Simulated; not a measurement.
# GdO (F-43m): notebook

One crystal, GdO, is run at these levels: PBE, PBE+U; tasks: band structure.

Everything below comes from runs of the program. Logs are shortened: lines on timing, memory, paths and dates and some standing lists are left out, and cuts for length are marked.

### Step 1. The structure

It takes space group F-43m (No. 216, cubic). The conventional cell has a = 5.400 Å, b = 5.400 Å, c = 5.400 Å, α = 90.00°, β = 90.00°, γ = 90.00°. Gd (site symmetry -43m) has 4 O at 2.34 Å as nearest neighbours. O (site symmetry -43m) is surrounded by 4 Gd at 2.34 Å.

### Step 2. Band structure, PBE, collinear spin, ferromagnetic start

input.yaml reads:

```yaml
crystal:
  lattice:
    - [0.0, 2.7, 2.7]
    - [2.7, 0.0, 2.7]
    - [2.7, 2.7, 0.0]
  atoms:
    - { symbol: Gd, position: [0.0, 0.0, 0.0], spin: 7.0 }
    - { symbol: O, position: [0.75, 0.75, 0.75] }
hamiltonian:
  xc: pbe
  pseudopotentials: { kind: paw }
magnetization:
  spin_polarized: true
kpoints:
  mp_grid: { grid: [9, 9, 9] }
  band_path:
    path:
      - [[0.0, 0.0, 0.0], [0.5, 0.0, 0.5], [0.5, 0.25, 0.75], [0.375, 0.375, 0.75], [0.0, 0.0, 0.0], [0.5, 0.5, 0.5], [0.625, 0.25, 0.625], [0.5, 0.25, 0.75], [0.5, 0.5, 0.5], [0.375, 0.375, 0.75]]
      - [[0.625, 0.25, 0.625], [0.5, 0.0, 0.5]]
    npoints: 14
scf:
  occupations: { method: fermi_dirac, width: 0.05 }
  n_extra_bands: 6
output:
  forces: true
  stress: true
  eigenvalues: true
  fatbands: true
```

Potentials or basis: built-in PAW.

Launch:

```console
> dft run input.yaml --threads 2 --pin off --max-ram 5632MiB --backend cpu --events-out ev --progress --plain --runs-dir out
```

The program printed:

```text
Warning: the band count 18 (scf.n_extra_bands) hosts the net moment |M| = 7.0000 μB (N_el = 24) but caps the reachable moment at 2·n_bands − N_el = 12.0000 μB, below the 20 bands that the automatic rule leaves for it — a moment growing past the seed, or the majority channel's smearing tail, pins there with fewer empty majority states than that count leaves; raise or omit scf.n_extra_bands unless the cap is intended
Warning: RAYON_NUM_THREADS=2 ignored (pool sized by the plan → 2); use --threads N
Gd: projections on atomic orbitals take those of the free atom [Kr 4d10] 4f7 5s2 5p6 5d1 6s2, of charge +0.00 (hamiltonian.pseudopotentials.projection_atoms); the dataset's partial waves leave at most 2.5e-4 of an orbital's norm unspanned inside its sphere
scf.n_extra_bands = 6 over 12 filled bands (N_el = 24.0): the run solves 18 bands
Engine: dft, aarch64-unknown-linux-gnu
Pseudopotentials: kind: paw
Pseudopotential: Gd, paw, valence charge 18, recommended cutoff 420 eV (normal), Gd.paw
Pseudopotential: O, paw, valence charge 6, recommended cutoff 420 eV (normal), O.paw
Functional definition: PBE
  parameter kappa = 0.804
  parameter beta = 0.06672455060314922
  exchange = pbe_x(kappa = kappa, mu = beta*pi^2/3)
  correlation = pbe_c(beta = beta)
Crystal: 2 atoms, lattice volume = 39.366 Å³
Basis set: ecut = 420 eV, 749 PW (Γ), exchange–correlation on 54×54×54 points (8 copies of the dense FFT grid, shifted against one another)
Bands: 18, of which v1, the nominal top of the filled ones, is band 12 counted from 1 (11 counted from 0)
Symmetry: 24 space group operations
Space group: F-43m (ITA 216), of the structure as read, at distance tolerance 3.4e-5 Å
Magnetic group: BNS 216.74 (UNI 1576), of the structure as read, at distance tolerance 3.4e-5 Å
k-points: 35 of 729 (time reversal used)
Non-local potential: Gd, projectors of the file, l = 0: 3, l = 1: 2, l = 2: 2, l = 3: 3
Non-local potential: O, projectors of the file, l = 0: 2, l = 1: 2, l = 2: 1
PAW form: soft (Blöchl's): semilocal exchange-correlation on the pseudo side does not see the compensation charge
PAW one-centre angular grid: Gd, 590 points (default); XC on 64 Gauss nodes
PAW one-centre angular grid: O, 110 points (default); XC on 64 Gauss nodes
Initial density: superposition of atomic densities (chi_scale 0.1, normalization cell, long waves kept (reshape's long-wave potential 0.00 eV rms))
Starting moments: Σ|m| = 7 μB on 1 of 2 sites
Initial wavefunctions: pseudopotential atomic-orbital guess
Functional: x = pbe(κ = 0.804, μ = 0.2195149727645171), c = pbe(β = 0.06672455060314922)
SCF iter   1: F=—  HF=-9903.121756 eV  |F-HF|=—  |Δ(HF+E_count)|=         —  Δρ=5.46e-2 (↑5.46e-2 ↓4.08e-2)  dr2=3.39e0  dr2_m=5.57e-2  M=6.816 μB ∫|m|=6.939 μB  β_m=0.30  ethr=3.10e-3  ⟨swp⟩=5.2  Hψ=5304  notcnv=0
Mixer restart at iter 1: flushing history
preconditioner: auto → Kerker (q_TF=auto, 2.512 Å⁻¹)  [metal: Δε(μ)=0.008 eV  Ē_g=11.655 eV  σ=0.050 eV  W_gap=0.04  n_scr=14 (ndim 8)  ℏωp=27.8 eV  f_vac=0.000  D(μ)=4.48/eV (n_scr^D=58)]
spin=Collinear: Kerker preconditioning applied to the charge; magnetization (m = ρ↑ − ρ↓) channel mixes plain (no charge-response kernel on spin).
SCF iter   2: F=—  HF=-9902.564375 eV  |F-HF|=—  |Δ(HF+E_count)|=   5.57e-1  Δρ=2.32e-2 (↑2.32e-2 ↓1.69e-2)  dr2=6.38e-1  dr2_m=2.78e-2  M=6.851 μB ∫|m|=6.957 μB  β_m=0.38  ethr=3.10e-3  ⟨swp⟩=3.0  Hψ=2894  notcnv=0
SCF iter   3: F=—  HF=-9902.481718 eV  |F-HF|=—  |Δ(HF+E_count)|=   8.27e-2  Δρ=1.09e-2 (↑1.09e-2 ↓1.04e-2)  dr2=2.05e-1  dr2_m=9.50e-3  M=6.866 μB ∫|m|=6.970 μB  β_m=0.69  ethr=2.66e-3  ⟨swp⟩=2.2  Hψ=2025  notcnv=0
SCF iter   4: F=—  HF=-9902.455102 eV  |F-HF|=—  |Δ(HF+E_count)|=   2.66e-2  Δρ=6.31e-3 (↑3.33e-3 ↓6.31e-3)  dr2=2.56e-2  dr2_m=1.93e-3  M=6.945 μB ∫|m|=7.049 μB  β_m=0.84  ethr=8.53e-4  ⟨swp⟩=2.8  Hψ=2551  notcnv=0
SCF iter   5: F=—  HF=-9902.488116 eV  |F-HF|=—  |Δ(HF+E_count)|=   3.30e-2  Δρ=4.86e-3 (↑2.91e-3 ↓4.86e-3)  dr2=1.01e-2  dr2_m=3.69e-3  M=7.027 μB ∫|m|=7.124 μB  β_m=0.92  ethr=1.06e-4  ⟨swp⟩=2.6  Hψ=2988  notcnv=0
SCF iter   6: F=—  HF=-9902.504149 eV  |F-HF|=—  |Δ(HF+E_count)|=   1.60e-2  Δρ=4.03e-3 (↑2.11e-3 ↓4.03e-3)  dr2=5.39e-3  dr2_m=2.39e-3  M=7.163 μB ∫|m|=7.247 μB  β_m=0.96  ethr=4.21e-5  ⟨swp⟩=2.1  Hψ=2343  notcnv=0
SCF iter   7: F=—  HF=-9902.525399 eV  |F-HF|=—  |Δ(HF+E_count)|=   2.13e-2  Δρ=2.88e-3 (↑1.88e-3 ↓2.88e-3)  dr2=2.22e-3  dr2_m=1.67e-3  M=7.355 μB ∫|m|=7.414 μB  β_m=0.33  ethr=2.25e-5  ⟨swp⟩=2.2  Hψ=2550  notcnv=0
SCF iter   8: F=—  HF=-9902.535982 eV  |F-HF|=—  |Δ(HF+E_count)|=   1.06e-2  Δρ=1.22e-3 (↑1.05e-3 ↓1.22e-3)  dr2=3.82e-4  dr2_m=3.65e-4  M=7.451 μB ∫|m|=7.497 μB  β_m=0.79  ethr=9.25e-6  ⟨swp⟩=2.0  Hψ=2841  notcnv=0
SCF iter   9: F=—  HF=-9902.539810 eV  |F-HF|=—  |Δ(HF+E_count)|=   3.83e-3  Δρ=5.81e-4 (↑4.09e-4 ↓5.81e-4)  dr2=1.28e-4  dr2_m=6.05e-5  M=7.561 μB ∫|m|=7.591 μB  β_m=0.89  ethr=1.59e-6  ⟨swp⟩=3.8  Hψ=3281  notcnv=0
SCF iter  10: F=—  HF=-9902.540419 eV  |F-HF|=—  |Δ(HF+E_count)|=   6.09e-4  Δρ=2.85e-4 (↑1.80e-4 ↓2.85e-4)  dr2=3.80e-5  dr2_m=1.41e-5  M=7.556 μB ∫|m|=7.587 μB  β_m=0.95  ethr=5.34e-7  ⟨swp⟩=2.0  Hψ=2283  notcnv=0
SCF iter  11: F=—  HF=-9902.540526 eV  |F-HF|=—  |Δ(HF+E_count)|=   1.07e-4  Δρ=2.57e-4 (↑1.88e-4 ↓2.57e-4)  dr2=1.56e-5  dr2_m=1.31e-5  M=7.558 μB ∫|m|=7.587 μB  β_m=0.83  ethr=1.58e-7  ⟨swp⟩=2.0  Hψ=2170  notcnv=0
SCF iter  12: F=—  HF=-9902.540656 eV  |F-HF|=—  |Δ(HF+E_count)|=   1.30e-4  Δρ=3.92e-5 (↑3.92e-5 ↓3.89e-5)  dr2=1.47e-6  dr2_m=1.62e-7  M=7.544 μB ∫|m|=7.576 μB  β_m=0.85  ethr=6.52e-8  ⟨swp⟩=2.2  Hψ=2298  notcnv=0
SCF iter  13: F=—  HF=-9902.540658 eV  |F-HF|=—  |Δ(HF+E_count)|=   1.16e-6  Δρ=1.41e-5 (↑1.41e-5 ↓1.39e-5)  dr2=2.94e-8  dr2_m=6.08e-8  M=7.543 μB ∫|m|=7.574 μB  β_m=0.92  ethr=6.12e-9  ⟨swp⟩=2.6  Hψ=2394  notcnv=0
SCF iter  14: F=-9902.540658 eV  HF=-9902.540658 eV  |F-HF|=3.99e-8  |Δ(HF+E_count)|=   4.68e-7  Δρ=7.32e-6 (↑5.47e-6 ↓7.32e-6)  dr2=9.58e-9  dr2_m=1.22e-8  M=7.544 μB ∫|m|=7.575 μB  ethr=1.23e-10  ⟨swp⟩=3.1  Hψ=6151  notcnv=0
SCF 1 converged in 14 iterations: F = -9902.540658 eV  dr2 = 9.58e-9
NSCF: frozen V_eff on 142 k-points
SCF converged after 14 iterations
Magnetization: 7.5437 μB (15.7719 up, 8.2281 down)
Absolute magnetization: 7.5754 μB (∫|ρ↑−ρ↓|, with the PAW one-centre terms)
Spin contamination: 0.0196 ħ² per cell (⟨S²⟩ above its minimum at these occupations)
Per-site moments (μB) at R_I (Å): [(6.8254999349917895, 0.9645357934649184), (-0.005669689850525031, 0.9645357934649184)]
Free energy (F): -9902.540658 eV
Harris-Foulkes:  -9902.540658 eV  (|F-HF|=3.99e-8)
Internal energy: -9902.523763 eV  (E = F + TS)
E sigma→0 (E₀):  -9902.532211 eV
Entropy (-TS):   -0.016895 eV (-8.447 meV/atom)
Fermi energy:    12.481404 eV
--- Per-component energies (eV) ---
  E_band       = -22.510662
  E_kinetic    = 576.965818
  E_local      = -2493.061786  (includes V_loc(G=0)·N_el)
  E_nonlocal   = 340.386432
  E_hartree    = 1021.062277
  E_xc         = -307.269085
  E_vxc        = -347.361096  (∫ρ·V_xc dr)
  E_paw        = -6608.978346  (= ΣΔE_a)
  E_vpaw       = -141.562520  (= ΣTr[D̂ρ^β])
  E_aug_tail   = 0.002415  (compensation charges beyond the density's cutoff)
  E_ewald      = -2431.631488
  E_smearing   = -0.016895  (= −TS)
  E_closure    = -0.000000  (closes the sum)
  Σ components = -9902.540658   (vs F -9902.540658, Δ=0.00e0)
--- Forces (eV/Å), atoms counted from 1 ---
  atom   1  Gd    -0.00000000     0.00000000    -0.00000000
  atom   2  O      0.00000000    -0.00000000     0.00000000
  max |Σ_I F_I| component: 1.48e-16 eV/Å
--- Stress (GPa, compression-positive) ---
       -0.638978       0.000000      -0.000000
        0.000000      -0.638978       0.000000
       -0.000000      -0.000000      -0.638978
  P = ⅓ Tr σ = -0.6390 GPa (-6.390 kbar)
--- Band table (eV; the first three rows and the last of 70) ---
  k-point 0 ↑: bands = ["-32.9921", "-10.2994", "-10.2994", "-10.2994", "-6.9884", "6.5598", "6.5598", "6.5598", "7.7253", "7.8034", "7.8034", "7.8034", "7.9296", "7.9296", "7.9296", "10.3242", "15.0547", "15.0547"]
  k-point 1 ↑: bands = ["-32.9877", "-10.4327", "-10.3087", "-10.3087", "-6.8670", "6.4887", "6.5995", "6.5995", "7.7495", "7.7826", "7.7826", "7.8037", "7.8887", "7.9665", "7.9665", "10.7808", "14.8414", "14.8414"]
  k-point 2 ↑: bands = ["-32.9764", "-10.7308", "-10.3320", "-10.3320", "-6.6052", "6.4592", "6.6973", "6.6973", "7.7583", "7.7583", "7.7999", "7.8047", "7.8256", "8.0229", "8.0229", "11.7669", "14.5897", "14.5897"]
  k-point 34 ↓: bands = ["-29.8188", "-9.5624", "-8.3451", "-8.1997", "-5.2364", "7.0512", "7.3591", "7.9456", "12.7662", "12.7987", "12.8864", "12.8977", "12.9708", "13.0784", "13.1323", "13.5576", "14.2001", "16.8169"]
```

Run time: 13 s. Hardware: 2 threads of Arm Neoverse V1, shared host; peak memory 0.37 GiB.

What came out:

* Free energy: -9902.5407 eV
* Pressure: -0.6 GPa
* Band gap on the k mesh: none (metal or under the smearing width)
* Net moment: 7.54 μB per cell
* Absolute moment: 7.58 μB per cell
* Site moments: Gd +6.83; O -0.01 μB

Levels at the corners of the path, in eV from the Fermi level:
Spin up:
| point | band 13 | band 14 | band 15 | band 16 | band 17 | band 18 |
| --- | --- | --- | --- | --- | --- | --- |
| Γ | -4.55 | -4.55 | -4.55 | -2.16 | 2.57 | 2.57 |
| X | -4.49 | -4.10 | -4.10 | -0.87 | 1.02 | 4.14 |
| W | -4.69 | -4.10 | -4.07 | -0.88 | 0.73 | 3.31 |
| K | -4.64 | -4.19 | -4.04 | -0.89 | 1.15 | 2.84 |
| Γ | -4.55 | -4.55 | -4.55 | -2.16 | 2.57 | 2.57 |
| L | -4.48 | -4.45 | -4.45 | 0.21 | 2.44 | 2.44 |
| U | -4.64 | -4.19 | -4.04 | -0.89 | 1.15 | 2.84 |
| W | -4.69 | -4.10 | -4.07 | -0.88 | 0.73 | 3.31 |
| L | -4.48 | -4.45 | -4.45 | 0.21 | 2.44 | 2.44 |
| K | -4.64 | -4.19 | -4.04 | -0.89 | 1.15 | 2.84 |
| U | -4.64 | -4.19 | -4.04 | -0.89 | 1.15 | 2.84 |
| X | -4.49 | -4.10 | -4.10 | -0.87 | 1.02 | 4.14 |
Spin down:
```tsv
point	band 6	band 7	band 8	band 9	band 10	band 11
Γ	-5.58	-5.58	-5.58	-1.42	0.40	0.40
X	-6.11	-4.49	-4.49	0.24	0.30	0.41
W	-5.34	-5.21	-4.50	0.29	0.33	0.40
K	-5.69	-4.71	-4.70	0.26	0.36	0.40
Γ	-5.58	-5.58	-5.58	-1.42	0.40	0.40
L	-5.18	-5.18	-5.15	0.10	0.28	0.45
U	-5.69	-4.71	-4.70	0.26	0.36	0.40
W	-5.34	-5.21	-4.50	0.29	0.33	0.40
L	-5.18	-5.18	-5.15	0.10	0.28	0.45
K	-5.69	-4.71	-4.70	0.26	0.36	0.40
U	-5.69	-4.71	-4.70	0.26	0.36	0.40
X	-6.11	-4.49	-4.49	0.24	0.30	0.41
```

Caveat: the pressure holds a Pulay correction of +0.3 GPa for the finite cutoff; spin-orbit coupling is left out, which moves the levels of the heavy elements; a cell with one magnetic atom can't hold antiferromagnetic order, which such compounds often take; without U or exact exchange the f levels are misplaced, which can close gaps and shift moments and volumes. With open d or f shells a metallic result of PBE can be an artefact of self-interaction; +U or a hybrid may open a gap.

### Step 3. Band structure, PBE+U, collinear spin, ferromagnetic start

input.yaml, as its differences from that of step 2:

```diff
@@ -11,2 +11,3 @@
   pseudopotentials: { kind: paw }
+  hubbard: { sites: [{ species: Gd, l: f, u_eff: 1.0 }] }
 magnetization:
@@ -27,2 +28,6 @@
   eigenvalues: true
-  fatbands: true
+  fatbands: false
+  write_density: true
+  write_potential: true
+  elf: true
+  volumetric_format: npy
```

Potentials or basis: built-in PAW.

Launch:

```console
> dft run input.yaml --threads 2 --pin off --max-ram 5632MiB --backend cpu --events-out ev --progress --plain --runs-dir out
```

Run time: 12 s. Hardware: 2 threads of Arm Neoverse V1, shared host; peak memory 0.4 GiB.

The run converged. Its results:

| Property | Result |
| --- | --- |
| Free energy | -9902.4697 eV |
| Pressure | -0.6 GPa |
| Band gap on the k mesh | none (metal or under the smearing width) |
| Net moment | 7.73 μB per cell |
| Absolute moment | 7.73 μB per cell |
| Site moments | Gd +6.92; O +0.01 μB |

Levels at the corners of the path, in eV from the Fermi level:
Spin up:
```csv
point,band 14,band 15,band 16,band 17,band 18
Γ,-5.22,-5.22,-2.29,2.46,2.46
X,-4.37,-4.37,-0.97,0.95,4.01
W,-4.64,-4.36,-0.99,0.65,3.20
K,-4.53,-4.46,-0.99,1.07,2.73
Γ,-5.22,-5.22,-2.29,2.46,2.46
L,-4.97,-4.97,0.11,2.34,2.34
U,-4.53,-4.46,-0.99,1.07,2.73
W,-4.64,-4.36,-0.99,0.65,3.20
L,-4.97,-4.97,0.11,2.34,2.34
K,-4.53,-4.46,-0.99,1.07,2.73
U,-4.53,-4.46,-0.99,1.07,2.73
X,-4.37,-4.37,-0.97,0.95,4.01
```
Spin down:
```
point  band 4  band 5  band 6  band 7  band 8  band 9  band 10  band 11  band 12  band 13
    Γ  -20.62  -19.40   -5.57   -5.57   -5.57   -1.33     0.55     0.55     0.55     0.72
    X  -20.87  -17.83   -6.10   -4.48   -4.48    0.34     0.43     0.54     0.58     0.58
    W  -20.88  -17.75   -5.32   -5.21   -4.49    0.43     0.46     0.52     0.54     0.64
    K  -20.82  -17.80   -5.68   -4.70   -4.69    0.39     0.47     0.53     0.54     0.61
    Γ  -20.62  -19.40   -5.57   -5.57   -5.57   -1.33     0.55     0.55     0.55     0.72
    L  -20.72  -18.17   -5.17   -5.17   -5.14    0.24     0.43     0.57     0.57     0.64
    U  -20.82  -17.80   -5.68   -4.70   -4.69    0.39     0.47     0.53     0.54     0.61
    W  -20.88  -17.75   -5.32   -5.21   -4.49    0.43     0.46     0.52     0.54     0.64
    L  -20.72  -18.17   -5.17   -5.17   -5.14    0.24     0.43     0.57     0.57     0.64
    K  -20.82  -17.80   -5.68   -4.70   -4.69    0.39     0.47     0.53     0.54     0.61
    U  -20.82  -17.80   -5.68   -4.70   -4.69    0.39     0.47     0.53     0.54     0.61
    X  -20.87  -17.83   -6.10   -4.48   -4.48    0.34     0.43     0.54     0.58     0.58
```

Eigenvalues of the final occupation matrices:
| site | spin | trace | eigenvalues |
| --- | --- | --- | --- |
| site 1 | 1 | 6.99 | 1.00 1.00 1.00 1.00 1.00 1.00 1.00 |
| site 1 | 2 | 0.11 | 0.01 0.01 0.01 0.01 0.01 0.01 0.07 |

Caveat: the magnetic or orbital state may not be the lowest; the pressure holds a Pulay correction of +0.3 GPa for the finite cutoff; spin-orbit coupling is left out, which moves the levels of the heavy elements; a cell with one magnetic atom can't hold antiferromagnetic order, which such compounds often take.

### Step 4. Band structure, PBE+U, collinear spin, ferromagnetic start

input.yaml, as its differences from that of step 3:

```diff
@@ -11,3 +11,3 @@
   pseudopotentials: { kind: paw }
-  hubbard: { sites: [{ species: Gd, l: f, u_eff: 1.0 }] }
+  hubbard: { sites: [{ species: Gd, l: f, u_eff: 2.0 }] }
 magnetization:
@@ -29,5 +29 @@
   fatbands: false
-  write_density: true
-  write_potential: true
-  elf: true
-  volumetric_format: npy
```

Launch:

```console
> dft run input.yaml --threads 2 --pin off --max-ram 5632MiB --backend cpu --events-out ev --progress --plain --runs-dir out
```

It took 12 s on 2 threads of Arm Neoverse V1, shared host; peak memory 0.4 GiB.

The run converged. Its results:

* Free energy: -9902.4267 eV
* Pressure: -0.6 GPa
* Band gap on the k mesh: none (metal or under the smearing width)
* Net moment: 7.84 μB per cell
* Absolute moment: 7.84 μB per cell
* Site moments: Gd +6.97; O +0.02 μB

Levels at the corners of the path, in eV from the Fermi level:
Spin up:
| point | band 12 | band 13 | band 14 | band 15 | band 16 | band 17 | band 18 |
| --- | --- | --- | --- | --- | --- | --- | --- |
| Γ | -6.39 | -5.49 | -5.49 | -5.49 | -2.36 | 2.39 | 2.39 |
| X | -6.41 | -5.88 | -4.45 | -4.45 | -1.04 | 0.91 | 3.93 |
| W | -6.40 | -5.51 | -4.91 | -4.45 | -1.05 | 0.60 | 3.14 |
| K | -6.41 | -5.66 | -4.64 | -4.61 | -1.05 | 1.02 | 2.65 |
| Γ | -6.39 | -5.49 | -5.49 | -5.49 | -2.36 | 2.39 | 2.39 |
| L | -6.39 | -5.36 | -5.14 | -5.14 | 0.05 | 2.28 | 2.28 |
| U | -6.41 | -5.66 | -4.64 | -4.61 | -1.05 | 1.02 | 2.65 |
| W | -6.40 | -5.51 | -4.91 | -4.45 | -1.05 | 0.60 | 3.14 |
| L | -6.39 | -5.36 | -5.14 | -5.14 | 0.05 | 2.28 | 2.28 |
| K | -6.41 | -5.66 | -4.64 | -4.61 | -1.05 | 1.02 | 2.65 |
| U | -6.41 | -5.66 | -4.64 | -4.61 | -1.05 | 1.02 | 2.65 |
| X | -6.41 | -5.88 | -4.45 | -4.45 | -1.04 | 0.91 | 3.93 |
Spin down:
| point | band 4 | band 5 | band 6 | band 7 | band 8 | band 9 | band 10 | band 11 | band 12 | band 13 |
| --- | --- | --- | --- | --- | --- | --- | --- | --- | --- | --- |
| Γ | -20.74 | -19.38 | -5.56 | -5.56 | -5.56 | -1.25 | 0.81 | 0.81 | 0.81 | 0.97 |
| X | -20.98 | -17.85 | -6.09 | -4.47 | -4.47 | 0.57 | 0.61 | 0.79 | 0.84 | 0.84 |
| W | -20.99 | -17.78 | -5.30 | -5.20 | -4.47 | 0.65 | 0.65 | 0.79 | 0.80 | 0.91 |
| K | -20.93 | -17.83 | -5.67 | -4.68 | -4.67 | 0.62 | 0.64 | 0.79 | 0.81 | 0.87 |
| Γ | -20.74 | -19.38 | -5.56 | -5.56 | -5.56 | -1.25 | 0.81 | 0.81 | 0.81 | 0.97 |
| L | -20.83 | -18.19 | -5.16 | -5.16 | -5.13 | 0.48 | 0.70 | 0.82 | 0.82 | 0.91 |
| U | -20.93 | -17.83 | -5.67 | -4.68 | -4.67 | 0.62 | 0.64 | 0.79 | 0.81 | 0.87 |
| W | -20.99 | -17.78 | -5.30 | -5.20 | -4.47 | 0.65 | 0.65 | 0.79 | 0.80 | 0.91 |
| L | -20.83 | -18.19 | -5.16 | -5.16 | -5.13 | 0.48 | 0.70 | 0.82 | 0.82 | 0.91 |
| K | -20.93 | -17.83 | -5.67 | -4.68 | -4.67 | 0.62 | 0.64 | 0.79 | 0.81 | 0.87 |
| U | -20.93 | -17.83 | -5.67 | -4.68 | -4.67 | 0.62 | 0.64 | 0.79 | 0.81 | 0.87 |
| X | -20.98 | -17.85 | -6.09 | -4.47 | -4.47 | 0.57 | 0.61 | 0.79 | 0.84 | 0.84 |

Eigenvalues of the final occupation matrices:
| site | spin | trace | eigenvalues |
| --- | --- | --- | --- |
| site 1 | 1 | 6.99 | 1.00 1.00 1.00 1.00 1.00 1.00 1.00 |
| site 1 | 2 | 0.06 | 0.00 0.00 0.00 0.01 0.01 0.01 0.03 |

Caveat: the magnetic or orbital state may not be the lowest; the pressure holds a Pulay correction of +0.3 GPa for the finite cutoff; spin-orbit coupling is left out, which moves the levels of the heavy elements; a cell with one magnetic atom can't hold antiferromagnetic order, which such compounds often take. The state reached can hang on the start; a lower one may exist.

### Step 5. Summary

```tsv
level	U	hubbard projectors	double counting	gap on the mesh (eV)	pressure (GPa)	moment (μB)
PBE	-	-	-	none	-0.6	7.54
PBE+U	Gd f U = 1 eV	ortho-atomic (the default)	fll (the default)	none	-0.6	7.73
PBE+U	Gd f U = 2 eV	ortho-atomic (the default)	fll (the default)	none	-0.6	7.84
```

Alike in all rows: task band structure; potentials or basis built-in PAW; spin collinear, ferromagnetic start; cell as given; k mesh 9 × 9 × 9; cutoff (eV) 420; smearing fermi-dirac 0.05 eV.

Every run on the cell as given and a fine mesh finds a metal.

Caveats: spin-orbit coupling is left out, which moves the levels of the heavy elements; a cell with one magnetic atom can't hold antiferromagnetic order, which such compounds often take; the magnetic or orbital state may not be the lowest (some runs); without U or exact exchange the f levels are misplaced, which can close gaps and shift moments and volumes (some runs).

Absolute energies hang on the potentials; compare differences alone.
